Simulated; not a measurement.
Molecular dynamics of H₁₅O₈, charge -1

Input:

```yaml
accuracy: low
crystal:
  lattice:
    - [4.669, 0.0, 0.0]
    - [0.0, 4.669, 0.0]
    - [0.0, 0.0, 6.81]
  atoms:
    - { symbol: H, position: [0.0, 0.1657, 0.3185] }
    - { symbol: H, position: [0.3343, 0.0, 0.0685] }
    - { symbol: H, position: [0.6657, 0.0, 0.0685] }
    - { symbol: H, position: [0.5, 0.8343, 0.4315] }
    - { symbol: H, position: [0.3343, 0.5, 0.1815] }
    - { symbol: H, position: [0.5, 0.1657, 0.4315] }
    - { symbol: H, position: [0.1657, 0.0, 0.6815] }
    - { symbol: O, position: [0.0, 0.0, 0.2321] }
    - { symbol: O, position: [0.0, 0.5, 0.4821] }
    - { symbol: O, position: [0.0, 0.5, 0.0179] }
    - { symbol: O, position: [0.0, 0.0, 0.7679] }
    - { symbol: H, position: [0.5, 0.6657, 0.8185] }
    - { symbol: H, position: [0.8343, 0.5, 0.5685] }
    - { symbol: H, position: [0.0, 0.8343, 0.3185] }
    - { symbol: H, position: [0.1657, 0.5, 0.5685] }
    - { symbol: H, position: [0.0, 0.3343, 0.9315] }
    - { symbol: H, position: [0.8343, 0.0, 0.6815] }
    - { symbol: H, position: [0.0, 0.6657, 0.9315] }
    - { symbol: H, position: [0.6657, 0.5, 0.1815] }
    - { symbol: O, position: [0.5, 0.5, 0.7321] }
    - { symbol: O, position: [0.5, 0.0, 0.9821] }
    - { symbol: O, position: [0.5, 0.0, 0.5179] }
    - { symbol: O, position: [0.5, 0.5, 0.2679] }
total_charge: -1
basis:
  ecutwfc: 420.0
kpoints:
  mp_grid: { grid: [2, 2, 1] }
hamiltonian:
  xc: pbe
  dispersion: d3bj
scf:
  occupations: { method: fermi_dirac, width: 0.05 }
  lower_state_search: "off"
md:
  timestep: 0.5
  n_steps: 400
  ensemble: nve
  temperature: 1000.0
  initial_velocities: maxwell_boltzmann
  seed: 706417
```

Command:

```bash
$ dft run input.yaml --threads 1 --pin off --max-ram 3072MiB --backend cpu --events-out ev --progress --plain --runs-dir out
```

It starts from an unrelaxed structure (largest force component 1.71 eV/Å).

Output, in part (step lines):

```
md step     0: t =     0.00 fs  T =  1000.0 K  F+E_penalty+E_count = -4777.86228280 eV  E_kin = 2.843720 eV  conserved = -4775.01856282 eV  (8 SCF iters)
md step     1: t =     0.50 fs  T =   993.7 K  F+E_penalty+E_count = -4777.84384884 eV  E_kin = 2.825866 eV  conserved = -4775.01798322 eV  (6 SCF iters)
md step     2: t =     1.00 fs  T =   931.1 K  F+E_penalty+E_count = -4777.66091449 eV  E_kin = 2.647731 eV  conserved = -4775.01318377 eV  (6 SCF iters)
md step     3: t =     1.50 fs  T =   835.8 K  F+E_penalty+E_count = -4777.38385536 eV  E_kin = 2.376733 eV  conserved = -4775.00712225 eV  (6 SCF iters)
md step     4: t =     2.00 fs  T =   738.2 K  F+E_penalty+E_count = -4777.10250303 eV  E_kin = 2.099303 eV  conserved = -4775.00319996 eV  (6 SCF iters)
md step     5: t =     2.50 fs  T =   658.8 K  F+E_penalty+E_count = -4776.87603093 eV  E_kin = 1.873446 eV  conserved = -4775.00258500 eV  (4 SCF iters)
md step     6: t =     3.00 fs  T =   601.8 K  F+E_penalty+E_count = -4776.71506060 eV  E_kin = 1.711459 eV  conserved = -4775.00360133 eV  (4 SCF iters)
md step     7: t =     3.50 fs  T =   562.5 K  F+E_penalty+E_count = -4776.60395402 eV  E_kin = 1.599675 eV  conserved = -4775.00427853 eV  (4 SCF iters)
[... lines left out ...]
md step   400: t =   200.00 fs  T =   563.3 K  F+E_penalty+E_count = -4776.60711524 eV  E_kin = 1.601876 eV  conserved = -4775.00523893 eV  (8 SCF iters)
```

The steps, from the saved trajectory:

```json
{"time (fs)": "0.0", "T (K)": "1000", "potential energy less start (eV)": "0.000", "conserved less start (meV/atom)": "0.00"}
{"time (fs)": "6.5", "T (K)": "527", "potential energy less start (eV)": "1.354", "conserved less start (meV/atom)": "0.44"}
{"time (fs)": "13.0", "T (K)": "427", "potential energy less start (eV)": "1.643", "conserved less start (meV/atom)": "0.62"}
{"time (fs)": "19.5", "T (K)": "641", "potential energy less start (eV)": "1.025", "conserved less start (meV/atom)": "0.11"}
{"time (fs)": "26.0", "T (K)": "462", "potential energy less start (eV)": "1.543", "conserved less start (meV/atom)": "0.55"}
{"time (fs)": "32.5", "T (K)": "552", "potential energy less start (eV)": "1.282", "conserved less start (meV/atom)": "0.31"}
{"time (fs)": "39.0", "T (K)": "579", "potential energy less start (eV)": "1.202", "conserved less start (meV/atom)": "0.26"}
{"time (fs)": "45.5", "T (K)": "552", "potential energy less start (eV)": "1.285", "conserved less start (meV/atom)": "0.47"}
{"time (fs)": "52.0", "T (K)": "727", "potential energy less start (eV)": "0.784", "conserved less start (meV/atom)": "0.33"}
{"time (fs)": "58.5", "T (K)": "680", "potential energy less start (eV)": "0.916", "conserved less start (meV/atom)": "0.28"}
{"time (fs)": "65.0", "T (K)": "666", "potential energy less start (eV)": "0.960", "conserved less start (meV/atom)": "0.49"}
{"time (fs)": "71.5", "T (K)": "765", "potential energy less start (eV)": "0.675", "conserved less start (meV/atom)": "0.30"}
{"time (fs)": "78.0", "T (K)": "522", "potential energy less start (eV)": "1.368", "conserved less start (meV/atom)": "0.41"}
{"time (fs)": "84.5", "T (K)": "661", "potential energy less start (eV)": "0.976", "conserved less start (meV/atom)": "0.52"}
{"time (fs)": "91.0", "T (K)": "657", "potential energy less start (eV)": "0.985", "conserved less start (meV/atom)": "0.38"}
{"time (fs)": "97.5", "T (K)": "501", "potential energy less start (eV)": "1.438", "conserved less start (meV/atom)": "0.89"}
{"time (fs)": "104.0", "T (K)": "617", "potential energy less start (eV)": "1.102", "conserved less start (meV/atom)": "0.49"}
{"time (fs)": "110.5", "T (K)": "493", "potential energy less start (eV)": "1.454", "conserved less start (meV/atom)": "0.56"}
{"time (fs)": "117.0", "T (K)": "738", "potential energy less start (eV)": "0.753", "conserved less start (meV/atom)": "0.37"}
{"time (fs)": "123.5", "T (K)": "683", "potential energy less start (eV)": "0.910", "conserved less start (meV/atom)": "0.34"}
{"time (fs)": "130.0", "T (K)": "513", "potential energy less start (eV)": "1.399", "conserved less start (meV/atom)": "0.66"}
{"time (fs)": "136.5", "T (K)": "583", "potential energy less start (eV)": "1.195", "conserved less start (meV/atom)": "0.36"}
{"time (fs)": "143.0", "T (K)": "579", "potential energy less start (eV)": "1.208", "conserved less start (meV/atom)": "0.43"}
{"time (fs)": "149.5", "T (K)": "598", "potential energy less start (eV)": "1.157", "conserved less start (meV/atom)": "0.57"}
{"time (fs)": "156.0", "T (K)": "643", "potential energy less start (eV)": "1.025", "conserved less start (meV/atom)": "0.44"}
{"time (fs)": "162.5", "T (K)": "542", "potential energy less start (eV)": "1.318", "conserved less start (meV/atom)": "0.72"}
{"time (fs)": "169.0", "T (K)": "570", "potential energy less start (eV)": "1.237", "conserved less start (meV/atom)": "0.63"}
{"time (fs)": "175.5", "T (K)": "725", "potential energy less start (eV)": "0.794", "conserved less start (meV/atom)": "0.50"}
{"time (fs)": "182.0", "T (K)": "546", "potential energy less start (eV)": "1.310", "conserved less start (meV/atom)": "0.80"}
{"time (fs)": "188.5", "T (K)": "676", "potential energy less start (eV)": "0.930", "conserved less start (meV/atom)": "0.39"}
{"time (fs)": "195.0", "T (K)": "742", "potential energy less start (eV)": "0.744", "conserved less start (meV/atom)": "0.47"}
```

All steps were run. The conserved energy stayed within 0.89 meV per atom of its start (net change 0.58 meV per atom), so the integration is sound. A run of 0.2 ps of so small a system gives no equilibrium averages. Limits of this set-up: coarse k mesh, low accuracy level, charged cell in a uniform background, uncorrected.

Mean squared displacements from the first frame to the last, about the centre of mass: H 0.73 Å², O 0.10 Å².

Last frame:

```xyz
23
Lattice="4.6690 0.0000 0.0000 0.0000 4.6690 0.0000 0.0000 0.0000 6.8100" Properties=species:S:1:pos:R:3
H 0.589 0.660 2.485
H 1.872 -0.841 0.696
H 2.927 0.159 0.579
H 2.424 3.725 4.349
H 3.036 2.326 1.092
H 2.363 0.909 4.200
H 1.064 0.041 4.635
O 0.140 0.048 1.785
O 0.027 2.523 3.321
O -0.019 2.406 -0.022
O -0.032 0.059 5.251
H 2.826 2.635 5.558
H 3.755 2.342 3.696
H -0.165 3.916 2.277
H 0.845 2.208 3.742
H 0.144 1.615 6.191
H 4.121 -0.475 4.721
H 0.235 3.329 6.417
H 1.624 1.832 0.834
O 2.535 2.561 4.639
O 2.306 -0.289 6.801
O 1.988 0.063 3.769
O 2.268 2.097 1.533
```

The run took 9.1 min on 1 thread of Arm Neoverse V1, on a shared host, peak memory 0.36 GiB.
